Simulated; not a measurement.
# FePt3: a listed cell, distorted in several ways

How do energy, forces, pressure and gap of FePt3 change under further strains and shifts, swapped elements? Each case is one self-consistent run.

Computed with an electronic-structure code (DFT PBEsol, scalar-relativistic, plane waves, PAW, unless a step's input says otherwise).

1 further run of the same task is left out (it didn't finish).

### 1 The system as given

It takes space group Pm-3m (No. 221, cubic). The conventional cell has a = 3.864 Å, b = 3.864 Å, c = 3.864 Å, α = 90.00°, β = 90.00°, γ = 90.00°. Fe (site symmetry m-3m) has 12 Pt at 2.73 Å as nearest neighbours. Around Pt (site symmetry 4/mmm) lie 4 Fe at 2.73 Å and 8 Pt at 2.73 Å.

Coordinates:

```cif
data_structure
_symmetry_space_group_name_H-M 'P 1'
_symmetry_Int_Tables_number 1
_cell_length_a 3.8640
_cell_length_b 3.8640
_cell_length_c 3.8640
_cell_angle_alpha 90.000
_cell_angle_beta 90.000
_cell_angle_gamma 90.000
_cell_volume 57.69
loop_
_atom_site_label
_atom_site_type_symbol
_atom_site_fract_x
_atom_site_fract_y
_atom_site_fract_z
_atom_site_occupancy
Fe1 Fe 0.00000 0.00000 0.00000 1
Pt1 Pt 0.00000 0.50000 0.50000 1
Pt2 Pt 0.50000 0.00000 0.50000 1
Pt3 Pt 0.50000 0.50000 0.00000 1
```

The structure comes from the Crystallography Open Database.

### 2 One element swapped, cell strained: Pt → Ta, first probe

What differs from the listed cell: Ta takes all sites of Pt, and lengths are scaled by 1.113 as a first guess of the size; strain xx, yy, zz, yz, xz, xy = -1.3, -1.3, -1.3, +0.0, +0.0, +0.0 %.

Contents of input.yaml:

```yaml
crystal:
  lattice:
    - [4.247285616, 0.0, 0.0]
    - [0.0, 4.247285616, 0.0]
    - [0.0, 0.0, 4.247285616]
  atoms:
    - { symbol: Fe, position: [0.0, 0.0, 0.0], spin: 4.0 }
    - { symbol: Ta, position: [0.0, 0.5, 0.5] }
    - { symbol: Ta, position: [0.5, 0.0, 0.5] }
    - { symbol: Ta, position: [0.5, 0.5, 0.0] }
basis:
  ecutwfc: 420
kpoints:
  mp_grid: { grid: [4, 4, 4] }
hamiltonian:
  xc: pbesol
scf:
  occupations: { method: gaussian, width: 0.1 }
  lower_state_search: "off"
output:
  forces: true
  stress: true
  eigenvalues: true
  populations: true
magnetization:
  spin_polarized: true
```

Started as:

```console
> dft run input.yaml --threads 1 --pin off --max-ram 2560MiB --backend cpu --events-out ev --progress --plain --runs-dir out
```

Standard output:

```text
Warning: RAYON_NUM_THREADS=1 ignored (pool sized by the plan → 1); use --threads N
Engine: dft, x86_64-unknown-linux-gnu
Pseudopotentials: kind: paw
Pseudopotential: Fe, paw, valence charge 16, recommended cutoff 420 eV (normal), Fe.paw
Pseudopotential: Ta, paw, valence charge 13, recommended cutoff 420 eV (normal), Ta.paw
Functional definition: PBEsol
  exchange = pbesol_x
  correlation = pbesol_c
Crystal: 4 atoms, lattice volume = 76.619 Å³
Basis set: ecut = 420 eV, 1503 PW (Γ), exchange–correlation on 60×60×60 points (8 copies of the dense FFT grid, shifted against one another)
Bands: 36, of which v1, the nominal top of the filled ones, is band 28 counted from 1 (27 counted from 0)
Symmetry: 48 space group operations
Space group: Pm-3m (ITA 221), of the structure as read, at distance tolerance 4.2e-5 Å
Magnetic group: BNS 221.92 (UNI 1594), of the structure as read, at distance tolerance 4.2e-5 Å
k-points: 10 of 64
Non-local potential: Fe, projectors of the file, l = 0: 3, l = 1: 2, l = 2: 3, l = 3: 1
Non-local potential: Ta, projectors of the file, l = 0: 3, l = 1: 2, l = 2: 2, l = 3: 1
PAW form: soft (Blöchl's): semilocal exchange-correlation on the pseudo side does not see the compensation charge
PAW frozen core: Fe, regenerated for the run's functional, and the local potential with it (the file was generated under x = pbe(κ = 0.804, μ = 0.2195149727645171), c = pbe(β = 0.06672455060314922))
PAW frozen core: Ta, regenerated for the run's functional, and the local potential with it (the file was generated under x = pbe(κ = 0.804, μ = 0.2195149727645171), c = pbe(β = 0.06672455060314922))
PAW one-centre angular grid: Fe, 590 points (default); XC on 64 Gauss nodes
PAW one-centre angular grid: Ta, 590 points (default); XC on 64 Gauss nodes
Initial density: superposition of atomic densities (chi_scale 0.1, normalization cell)
Starting moments: Σ|m| = 4 μB on 1 of 4 sites
Initial wavefunctions: pseudopotential atomic-orbital guess
Functional: x = pbesol(κ = 0.804, μ = 0.12345679012345678), c = pbesol(β = 0.046)
SCF iter   1: F=—  HF=-33866.984812 eV  |F-HF|=—  |Δ(HF+E_count)|=         —  Δρ=6.01e-2 (↑4.26e-2 ↓6.01e-2)  dr2=3.51e0  dr2_m=1.41e0  M=2.541 μB ∫|m|=3.038 μB  β_m=0.30  ethr=3.10e-3  ⟨swp⟩=4.7  Hψ=2272  notcnv=0
preconditioner: auto → Kerker (q_TF=auto, 2.582 Å⁻¹)  [metal: Δε(μ)=0.041 eV  Ē_g=4.563 eV  σ=0.100 eV  W_gap=0.22  n_scr=26 (ndim 8)  ℏωp=20.3 eV  f_vac=0.000  D(μ)=4.75/eV (n_scr^D=56)]
spin=Collinear: Kerker preconditioning applied to the charge; magnetization (m = ρ↑ − ρ↓) channel mixes plain (no charge-response kernel on spin).
SCF iter   2: F=—  HF=-33866.700740 eV  |F-HF|=—  |Δ(HF+E_count)|=   2.84e-1  Δρ=5.49e-2 (↑5.49e-2 ↓2.08e-2)  dr2=3.45e0  dr2_m=3.09e-1  M=3.134 μB ∫|m|=3.740 μB  β_m=0.30  ethr=3.10e-3  ⟨swp⟩=2.2  Hψ=1006  notcnv=0  defer=49
SCF iter   3: F=—  HF=-33866.548085 eV  |F-HF|=—  |Δ(HF+E_count)|=   1.53e-1  Δρ=6.44e-2 (↑3.03e-2 ↓6.44e-2)  dr2=2.70e0  dr2_m=1.37e0  M=2.517 μB ∫|m|=3.076 μB  β_m=0.30  ethr=3.10e-3  ⟨swp⟩=2.2  Hψ=976  notcnv=0  defer=49
SCF iter   4: F=—  HF=-33866.235900 eV  |F-HF|=—  |Δ(HF+E_count)|=   3.12e-1  Δρ=2.75e-2 (↑2.75e-2 ↓2.01e-2)  dr2=1.43e-1  dr2_m=3.90e-1  M=2.935 μB ∫|m|=3.594 μB  β_m=0.30  ethr=3.10e-3  ⟨swp⟩=2.5  Hψ=1129  notcnv=0  defer=52
SCF iter   5: F=—  HF=-33866.281692 eV  |F-HF|=—  |Δ(HF+E_count)|=   4.58e-2  Δρ=3.22e-2 (↑2.09e-2 ↓3.22e-2)  dr2=1.21e-1  dr2_m=4.91e-1  M=2.642 μB ∫|m|=3.392 μB  β_m=0.30  ethr=2.60e-4  ⟨swp⟩=1.4  Hψ=786  notcnv=0  defer=52
SCF iter   6: F=—  HF=-33866.325736 eV  |F-HF|=—  |Δ(HF+E_count)|=   4.40e-2  Δρ=2.21e-2 (↑1.74e-2 ↓2.21e-2)  dr2=2.52e-2  dr2_m=2.73e-1  M=2.625 μB ∫|m|=3.375 μB  β_m=0.30  ethr=2.21e-4  ⟨swp⟩=2.0  Hψ=842  notcnv=0  defer=52
Mixer restart at iter 6: flushing history
spin-set hold released at iteration 6 (the charge has settled, or the pull on large starting moments outlasts its swing): the magnetisation degrees of freedom join the quasi-Newton model from the next iteration; the mixer history was flushed
SCF iter   7: F=—  HF=-33866.352961 eV  |F-HF|=—  |Δ(HF+E_count)|=   2.72e-2  Δρ=1.52e-2 (↑1.52e-2 ↓1.51e-2)  dr2=2.06e-3  dr2_m=1.61e-1  M=2.604 μB ∫|m|=3.361 μB  β_m=0.65  ethr=4.59e-5  ⟨swp⟩=1.9  Hψ=810  notcnv=0  defer=50
SCF iter   8: F=—  HF=-33866.538175 eV  |F-HF|=—  |Δ(HF+E_count)|=   1.85e-1  Δρ=5.24e-2 (↑8.89e-3 ↓5.24e-2)  dr2=3.41e0  dr2_m=3.55e-1  M=2.060 μB ∫|m|=2.761 μB  β_m=0.65  ethr=3.74e-6  ⟨swp⟩=2.9  Hψ=1506  notcnv=0  defer=47
SCF iter   9: F=—  HF=-33866.402796 eV  |F-HF|=—  |Δ(HF+E_count)|=   1.35e-1  Δρ=8.47e-3 (↑3.20e-3 ↓8.47e-3)  dr2=9.91e-2  dr2_m=5.98e-3  M=2.445 μB ∫|m|=3.201 μB  β_m=0.69  ethr=3.74e-6  ⟨swp⟩=3.4  Hψ=1704  notcnv=0  defer=39
SCF iter  10: F=—  HF=-33866.399394 eV  |F-HF|=—  |Δ(HF+E_count)|=   3.40e-3  Δρ=2.85e-3 (↑6.40e-4 ↓2.85e-3)  dr2=7.43e-3  dr2_m=1.17e-3  M=2.416 μB ∫|m|=3.148 μB  β_m=0.85  ethr=3.74e-6  ⟨swp⟩=2.0  Hψ=1314  notcnv=0  defer=39
SCF iter  11: F=—  HF=-33866.399269 eV  |F-HF|=—  |Δ(HF+E_count)|=   1.26e-4  Δρ=3.52e-4 (↑1.33e-4 ↓3.52e-4)  dr2=2.15e-4  dr2_m=1.20e-5  M=2.422 μB ∫|m|=3.137 μB  β_m=0.92  ethr=3.74e-6  ⟨swp⟩=1.9  Hψ=815  notcnv=0  defer=39
SCF iter  12: F=—  HF=-33866.399279 eV  |F-HF|=—  |Δ(HF+E_count)|=   9.79e-6  Δρ=3.36e-4 (↑1.32e-4 ↓3.36e-4)  dr2=1.92e-4  dr2_m=7.89e-6  M=2.425 μB ∫|m|=3.137 μB  β_m=0.86  ethr=3.92e-7  ⟨swp⟩=1.1  Hψ=680  notcnv=0  defer=39
SCF iter  13: F=—  HF=-33866.399278 eV  |F-HF|=—  |Δ(HF+E_count)|=   8.25e-7  Δρ=1.71e-4 (↑7.44e-5 ↓1.71e-4)  dr2=5.61e-5  dr2_m=1.75e-6  M=2.431 μB ∫|m|=3.143 μB  β_m=0.90  ethr=3.50e-7  ⟨swp⟩=1.5  Hψ=703  notcnv=0  defer=39
SCF iter  14: F=—  HF=-33866.399274 eV  |F-HF|=—  |Δ(HF+E_count)|=   3.79e-6  Δρ=6.60e-5 (↑1.96e-5 ↓6.60e-5)  dr2=6.61e-6  dr2_m=4.06e-7  M=2.430 μB ∫|m|=3.141 μB  β_m=0.71  ethr=1.02e-7  ⟨swp⟩=1.1  Hψ=692  notcnv=0  defer=39
SCF iter  15: F=—  HF=-33866.399274 eV  |F-HF|=—  |Δ(HF+E_count)|=   2.48e-7  Δρ=1.60e-5 (↑2.04e-6 ↓1.60e-5)  dr2=2.24e-7  dr2_m=4.42e-8  M=2.429 μB ∫|m|=3.141 μB  β_m=0.86  ethr=1.20e-8  ⟨swp⟩=1.2  Hψ=684  notcnv=0  defer=39
SCF iter  16: F=-33866.399274 eV  HF=-33866.399274 eV  |F-HF|=5.09e-11  |Δ(HF+E_count)|=  2.84e-10  Δρ=1.20e-6 (↑1.20e-6 ↓8.67e-7)  dr2=6.35e-10  dr2_m=4.95e-10  M=2.429 μB ∫|m|=3.141 μB  ethr=1.82e-10  ⟨swp⟩=8.9  Hψ=2371  notcnv=0
SCF 1 converged in 16 iterations: F = -33866.399274 eV  dr2 = 6.35e-10
SCF converged after 16 iterations
Magnetization: 2.4292 μB (28.7146 up, 26.2854 down)
Absolute magnetization: 3.1410 μB (∫|ρ↑−ρ↓|, with the PAW one-centre terms)
Spin contamination: 0.5923 ħ² per cell (⟨S²⟩ above its minimum at these occupations)
Per-site moments (μB) at R_I (Å): [(2.722326299828588, 1.2388548400427442), (-0.05701514067370136, 1.2388548400427442), (-0.05701514067370109, 1.2388548400427442), (-0.05701514067370069, 1.2388548400427442)]
Free energy (F): -33866.399274 eV
Harris-Foulkes:  -33866.399274 eV  (|F-HF|=5.09e-11)
Internal energy: -33866.361603 eV  (E = F + TS)
E sigma→0 (E₀):  -33866.380438 eV
Entropy (-TS):   -0.037671 eV (-9.418 meV/atom)
Fermi energy:    15.589110 eV
--- Per-component energies (eV) ---
  E_band       = -704.763400
  E_kinetic    = 1427.115342
  E_local      = -4492.225886  (includes V_loc(G=0)·N_el)
  E_nonlocal   = 270.743889
  E_hartree    = 1740.845793
  E_xc         = -759.784404
  E_vxc        = -751.957405  (∫ρ·V_xc dr)
  E_paw        = -26150.451133  (= ΣΔE_a)
  E_vpaw       = -640.131262  (= ΣTr[D̂ρ^β])
  E_aug_tail   = 0.001233  (compensation charges beyond the density's cutoff)
  E_ewald      = -5903.426578
  E_core_change = 0.820141  (= ΣΔE_core)
  E_smearing   = -0.037671  (= −TS)
  E_closure    = -0.000000  (closes the sum)
  Σ components = -33866.399274   (vs F -33866.399274, Δ=0.00e0)
--- Forces (eV/Å), atoms counted from 1 ---
  atom   1  Fe    -0.00000000     0.00000000    -0.00000000
  atom   2  Ta     0.00000000     0.00000000     0.00000000
  atom   3  Ta    -0.00000000    -0.00000000     0.00000000
  atom   4  Ta    -0.00000000    -0.00000000     0.00000000
  max |Σ_I F_I| component: 1.88e-29 eV/Å
--- Stress (GPa, compression-positive) ---
      -22.227789       0.000000       0.000000
        0.000000     -22.227789       0.000000
        0.000000       0.000000     -22.227789
  P = ⅓ Tr σ = -22.2278 GPa (-222.278 kbar)
--- Band table (eV; the first three rows and the last of 20) ---
  k-point 0 ↑: bands = ["-72.5685", "-52.1844", "-52.1052", "-52.1052", "-38.7212", "-38.7212", "-38.7212", "-18.9107", "-18.9107", "-18.9107", "-18.5389", "-18.5389", "-18.5389", "-18.2830", "-18.2830", "-18.2830", "7.9337", "11.3723", "11.6717", "11.6717", "12.3423", "12.3423", "12.3423", "14.4990", "14.4990", "14.4990", "15.1590", "15.1590", "17.8635", "17.8635", "17.8635", "18.4341", "18.4341", "18.4341", "19.8686", "19.8686"]
  k-point 1 ↑: bands = ["-72.5685", "-52.1743", "-52.1153", "-52.1052", "-38.7213", "-38.7212", "-38.7212", "-18.8617", "-18.8617", "-18.8302", "-18.5573", "-18.5573", "-18.5447", "-18.3826", "-18.3176", "-18.3176", "8.6540", "11.6027", "12.0148", "12.0847", "12.5782", "12.6620", "12.6620", "14.2868", "14.3636", "14.5928", "14.5928", "15.4343", "16.4413", "16.4413", "16.8745", "18.1070", "18.5664", "18.8421", "18.8421", "19.5471"]
  k-point 2 ↑: bands = ["-72.5685", "-52.1580", "-52.1316", "-52.1051", "-38.7213", "-38.7212", "-38.7212", "-18.7947", "-18.7947", "-18.6602", "-18.5940", "-18.5940", "-18.5716", "-18.5505", "-18.3520", "-18.3520", "10.2572", "10.6639", "12.5420", "12.8984", "12.9260", "13.1855", "13.1855", "13.4524", "13.9533", "14.3139", "14.3139", "16.1084", "16.1084", "16.1922", "16.4352", "16.8963", "17.8204", "17.8345", "17.9625", "17.9625"]
  k-point 9 ↓: bands = ["-69.6022", "-52.1516", "-52.1516", "-52.1516", "-35.8161", "-35.8161", "-35.8161", "-19.1016", "-18.9110", "-18.9110", "-18.9110", "-18.3694", "-18.3694", "-18.3694", "-18.2854", "-18.2854", "11.4064", "11.6893", "11.6893", "11.6893", "15.6292", "15.6292", "15.6292", "15.7024", "15.7024", "15.8264", "15.8264", "15.8264", "15.8342", "15.8342", "15.8342", "16.3773", "18.5785", "18.5785", "18.5785", "19.3878"]
--- Löwdin populations: 4 sites ---
  site symbol       q [e]    m [muB]
     0     Fe     15.5236     2.7064
     1     Ta     12.9549    -0.0812
     2     Ta     12.9549    -0.0812
     3     Ta     12.9549    -0.0812
  spilling = 0.011124 (of n_electrons = 55.000000)
```

Wall time 2.7 s (1 thread of Intel Xeon 6975P-C (Granite Rapids), shared host); peak memory 0.43 GiB.

By site:

```
atom  moment in the atom's sphere (μB)  Löwdin electrons
 Fe1                              2.72             15.52
 Ta2                             -0.06             12.95
 Ta3                             -0.06             12.95
 Ta4                             -0.06             12.95
```

The Löwdin counts miss 0.61 of the 55 electrons, which the atomic orbitals do not span, so they are no charges.

(Continued in part 2 of 4.)
